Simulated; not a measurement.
**Nb(CH2)Cl3 (CH2Cl3Nb): one molecule under many settings**

Aim: run Nb(CH2)Cl3 (CH2Cl3Nb) under a spread of inputs, and see what each costs and gives.

Program: an electronic-structure code, Gaussian basis. Level of theory: the settings change from run to run. These are calculated values, not measurements.

2 further runs of the same task are left out: 1 that didn't finish, 1 set aside as unsound or not needed. Runs told in other sessions of the task aren't counted.

### 1 The geometry

The structure was relaxed beforehand with PBE-D4/def2-SVP. Nb takes a core potential in def2 sets; no spin-orbit term is included.

7 atoms, charge 0, spin multiplicity 1.

Atoms are counted from 1 here; the program's logs count them from 0.

Bond lengths: Nb1–C2 1.902 Å, Nb1–Cl5 2.287 Å, Nb1–Cl6 2.286 Å, Nb1–Cl7 2.312 Å, C2–H3 1.109 Å, C2–H4 1.109 Å. Angles: C2–Nb1–Cl5 106.7°, C2–Nb1–Cl6 106.7°, C2–Nb1–Cl7 104.6°, Cl5–Nb1–Cl6 120.6°, Cl5–Nb1–Cl7 108.5°, Cl6–Nb1–Cl7 108.5°, Nb1–C2–H3 122.5°, Nb1–C2–H4 122.4°, H3–C2–H4 115.0°.

### 2 r2SCANh/def2-mTZVP

This run has atoms shaken by 0.03 Å, relativity set to none.

in.yaml reads:

```yaml
crystal:
  periodic: [false, false, false]
  atoms:
    - {symbol: Nb, position_ang: [0.065306, 0.107991, -0.699269]}
    - {symbol: C, position_ang: [-0.039153, 0.025681, 1.221880]}
    - {symbol: H, position_ang: [-0.833229, 0.455081, 1.759211]}
    - {symbol: H, position_ang: [0.861882, -0.448623, 1.730504]}
    - {symbol: Cl, position_ang: [2.213256, -0.107101, -1.344476]}
    - {symbol: Cl, position_ang: [-1.197044, 1.899547, -1.344674]}
    - {symbol: Cl, position_ang: [-1.108564, -1.828999, -1.337476]}
basis:
  gaussian: {orbitals: def2-mTZVP}
hamiltonian: {xc: {name: r2SCANh}, pseudopotentials: {relativity: none}}
scf: {omitted_lower_state_checks: [starts]}
output: {forces: true}
```

Run with:

```bash
$ dft run in.yaml --threads 4 --pin off --events-out ev --progress --plain --max-ram 3916MiB
```

Log (excerpt; [...] marks lines left out):

```text
Functional definition: r2SCANh
  name "r2SCANh"
  cite "Bursch, Neugebauer, Ehlert & Grimme, J. Chem. Phys. 156, 134105 (2022) doi:10.1063/5.0086040"
  cite "Furness, Kaplan, Ning, Perdew & Sun, J. Phys. Chem. Lett. 11, 8208 (2020) doi:10.1021/acs.jpclett.0c02405"
  cite "Furness, Kaplan, Ning, Perdew & Sun, J. Phys. Chem. Lett. 11, 9248 (2020) doi:10.1021/acs.jpclett.0c03077"
  parent r2scan
[...]
1182 factors; integrals over basis functions are off by at most 1.0e-3 eV
[...]
mean field -40190.43849456 eV, -1476.9713726175 hartree, gradient 5.1e-5 eV, S^2 0.000000; 0 other end points of the search recorded, 0 dependent functions left out
[...]
reference -40190.43850994 eV, -1476.9713731826 hartree; 36, 36 occupied and 88, 88 virtual orbitals, 1182 factors
Total energy: -40190.43850994 eV, -1476.9713731826 hartree
Atom 0 at     0.065306     0.107991    -0.699269 Å, force    -1.141011    -0.610509     0.806301 eV/Å
Atom 1 at    -0.039153     0.025681     1.221880 Å, force     2.462299    -0.793365    -1.538088 eV/Å
Atom 2 at    -0.833229     0.455081     1.759211 Å, force    -0.930505     0.374784     1.041353 eV/Å
Atom 3 at     0.861882    -0.448623     1.730504 Å, force    -1.304033     0.588487    -0.308855 eV/Å
Atom 4 at     2.213256    -0.107101    -1.344476 Å, force     0.541928    -0.025886    -0.087823 eV/Å
Atom 5 at    -1.197044     1.899547    -1.344674 Å, force     0.066718    -0.016485     0.009684 eV/Å
Atom 6 at    -1.108564    -1.828999    -1.337476 Å, force     0.304604     0.482974     0.077427 eV/Å
Dipole moment:     0.185337     0.209488     0.251229 e Å
Checks for a lower state left out: starts
```

Wall time 2.6 s (4 threads of Intel Xeon Platinum 8488C, shared host).

Largest force 3.010 eV/Å, dipole 1.81 D.

### 3 PBE0/def2-SVP

Set apart from the defaults: atoms shaken by 0.15 Å, a point charge of 2.00 e beside it, D3(BJ) dispersion, the search for lower states set to full.

in.yaml reads:

```yaml
crystal:
  periodic: [false, false, false]
  atoms:
    - {symbol: Nb, position_ang: [0.161352, -0.006261, -0.752307]}
    - {symbol: C, position_ang: [0.028619, 0.203738, 1.464573]}
    - {symbol: H, position_ang: [-0.889153, 0.152641, 2.022316]}
    - {symbol: H, position_ang: [0.939034, -0.529076, 1.800891]}
    - {symbol: Cl, position_ang: [2.392518, -0.309994, -1.405050]}
    - {symbol: Cl, position_ang: [-1.298729, 1.778345, -1.343295]}
    - {symbol: Cl, position_ang: [-1.019928, -1.992265, -1.482835]}
basis:
  gaussian: {orbitals: def2-SVP, point_charges: [{charge: 2.00, position_ang: [7.015, -0.635, 0.884]}]}
hamiltonian: {xc: {name: PBE0}, dispersion: d3bj}
scf: {lower_state_search: full}
output: {forces: true}
```

The command is unchanged.

Log (excerpt; [...] marks lines left out):

```text
Functional definition: PBE0
  name "PBE0"
  cite "Adamo & Barone, J. Chem. Phys. 110, 6158 (1999) doi:10.1063/1.478522"
  cite "Perdew, Burke & Ernzerhof, Phys. Rev. Lett. 77, 3865 (1996) doi:10.1103/PhysRevLett.77.3865"
  parent pbe
[...]
1053 factors; integrals over basis functions are off by at most 1.0e-3 eV
[...]
mean field -40164.08009885 eV, -1476.0027194415 hartree, gradient 2.9e-5 eV, S^2 0.000000; 4 other end points of the search recorded, 0 dependent functions left out
[...]
reference -40164.08015331 eV, -1476.0027214429 hartree; 36, 36 occupied and 73, 73 virtual orbitals, 1053 factors
Total energy: -40164.30903815 eV, -1476.0111328057 hartree
Atom 0 at     0.161352    -0.006261    -0.752307 Å, force    -2.733551     0.624004     3.360745 eV/Å
Atom 1 at     0.028619     0.203738     1.464573 Å, force     3.194366    -2.902430    -5.252411 eV/Å
Atom 2 at    -0.889153     0.152641     2.022316 Å, force    -0.629507     0.289749     0.711757 eV/Å
Atom 3 at     0.939034    -0.529076     1.800891 Å, force    -1.993299     1.670237    -0.288291 eV/Å
Atom 4 at     2.392518    -0.309994    -1.405050 Å, force    -0.272431     0.149877     0.361266 eV/Å
Atom 5 at    -1.298729     1.778345    -1.343295 Å, force     1.403877    -1.563418     0.384203 eV/Å
Atom 6 at    -1.019928    -1.992265    -1.482835 Å, force     1.120821     1.721915     0.783634 eV/Å
Dipole moment:    -0.407184     0.086487     0.082618 e Å
```

Run time: 3.3 s. Hardware: 4 threads of Intel Xeon Platinum 8488C, shared host.

Largest force 6.798 eV/Å, dipole 2.04 D.

### 4 r2SCAN0/def2-SVPD

Set apart from the defaults: charge +1, multiplicity 2, D4 dispersion, the search for lower states set to light.

in.yaml reads:

```yaml
crystal:
  periodic: [false, false, false]
  atoms:
    - {symbol: Nb, position_ang: [0.039621, 0.072757, -0.712085]}
    - {symbol: C, position_ang: [0.021572, 0.033587, 1.189318]}
    - {symbol: H, position_ang: [-0.810309, 0.459899, 1.786012]}
    - {symbol: H, position_ang: [0.807583, -0.479717, 1.779881]}
    - {symbol: Cl, position_ang: [2.227079, -0.107206, -1.353306]}
    - {symbol: Cl, position_ang: [-1.216094, 1.875382, -1.345532]}
    - {symbol: Cl, position_ang: [-1.069462, -1.854681, -1.344278]}
basis:
  gaussian: {orbitals: def2-SVPD}
total_charge: 1
magnetization: {spin_polarized: true, initial_magnetization: 1}
hamiltonian: {xc: {name: r2SCAN0}, dispersion: d4}
scf: {lower_state_search: light}
output: {forces: true}
```

The command is unchanged.

Log (excerpt; [...] marks lines left out):

```text
Functional definition: r2SCAN0
  name "r2SCAN0"
  cite "Bursch, Neugebauer, Ehlert & Grimme, J. Chem. Phys. 156, 134105 (2022) doi:10.1063/5.0086040"
  cite "Furness, Kaplan, Ning, Perdew & Sun, J. Phys. Chem. Lett. 11, 8208 (2020) doi:10.1021/acs.jpclett.0c02405"
  cite "Furness, Kaplan, Ning, Perdew & Sun, J. Phys. Chem. Lett. 11, 9248 (2020) doi:10.1021/acs.jpclett.0c03077"
  parent r2scan
[...]
1422 factors; integrals over basis functions are off by at most 1.0e-3 eV
[...]
mean field -40167.43865478 eV, -1476.1261440954 hartree, gradient 8.3e-5 eV, S^2 0.758747; 0 other end points of the search recorded, 0 dependent functions left out
[...]
reference -40167.43869387 eV, -1476.1261455319 hartree; 36, 35 occupied and 115, 116 virtual orbitals, 1422 factors
Total energy: -40167.50741955 eV, -1476.1286711541 hartree
Atom 0 at     0.039621     0.072757    -0.712085 Å, force    -0.278290    -0.472618    -4.525481 eV/Å
Atom 1 at     0.021572     0.033587     1.189318 Å, force    -0.122733    -0.231767     3.283337 eV/Å
Atom 2 at    -0.810309     0.459899     1.786012 Å, force     0.274882    -0.109711    -0.124644 eV/Å
Atom 3 at     0.807583    -0.479717     1.779881 Å, force    -0.233689     0.185753    -0.123138 eV/Å
Atom 4 at     2.227079    -0.107206    -1.353306 Å, force    -1.320595     0.251695     0.429765 eV/Å
Atom 5 at    -1.216094     1.875382    -1.345532 Å, force     0.880102    -1.016100     0.423443 eV/Å
Atom 6 at    -1.069462    -1.854681    -1.344278 Å, force     0.800323     1.392748     0.636716 eV/Å
Dipole moment:     0.030843     0.051535     0.752766 e Å
```

Wall time 6.5 s (4 threads of Intel Xeon Platinum 8488C, shared host); peak memory 0.73 GiB.

Largest force 4.559 eV/Å, ⟨S²⟩ 0.759.

### 5 The runs in one table

```tsv
level	charge	multiplicity	geometry	functions	energy (eV)	time
r2SCANh/def2-mTZVP	0	1	shaken	124	-40190.439	2.6 s
PBE0/def2-SVP	0	1	shaken, point charge	109	-40164.309	3.3 s
r2SCAN0/def2-SVPD	1	2	relaxed	151	-40167.507	6.5 s
```

### 6 What came out

| quantity | value |
| --- | --- |
| runs | 3 |
| quickest | r2SCANh/def2-mTZVP, 2.6 s |
| slowest | r2SCAN0/def2-SVPD, 6.5 s |

The runs differ in state or geometry as well as level, so their energies can't be set against each other. r2SCAN0/def2-SVPD took 2 times as long as r2SCANh/def2-mTZVP. The jobs differ in tasks and options as well as level.
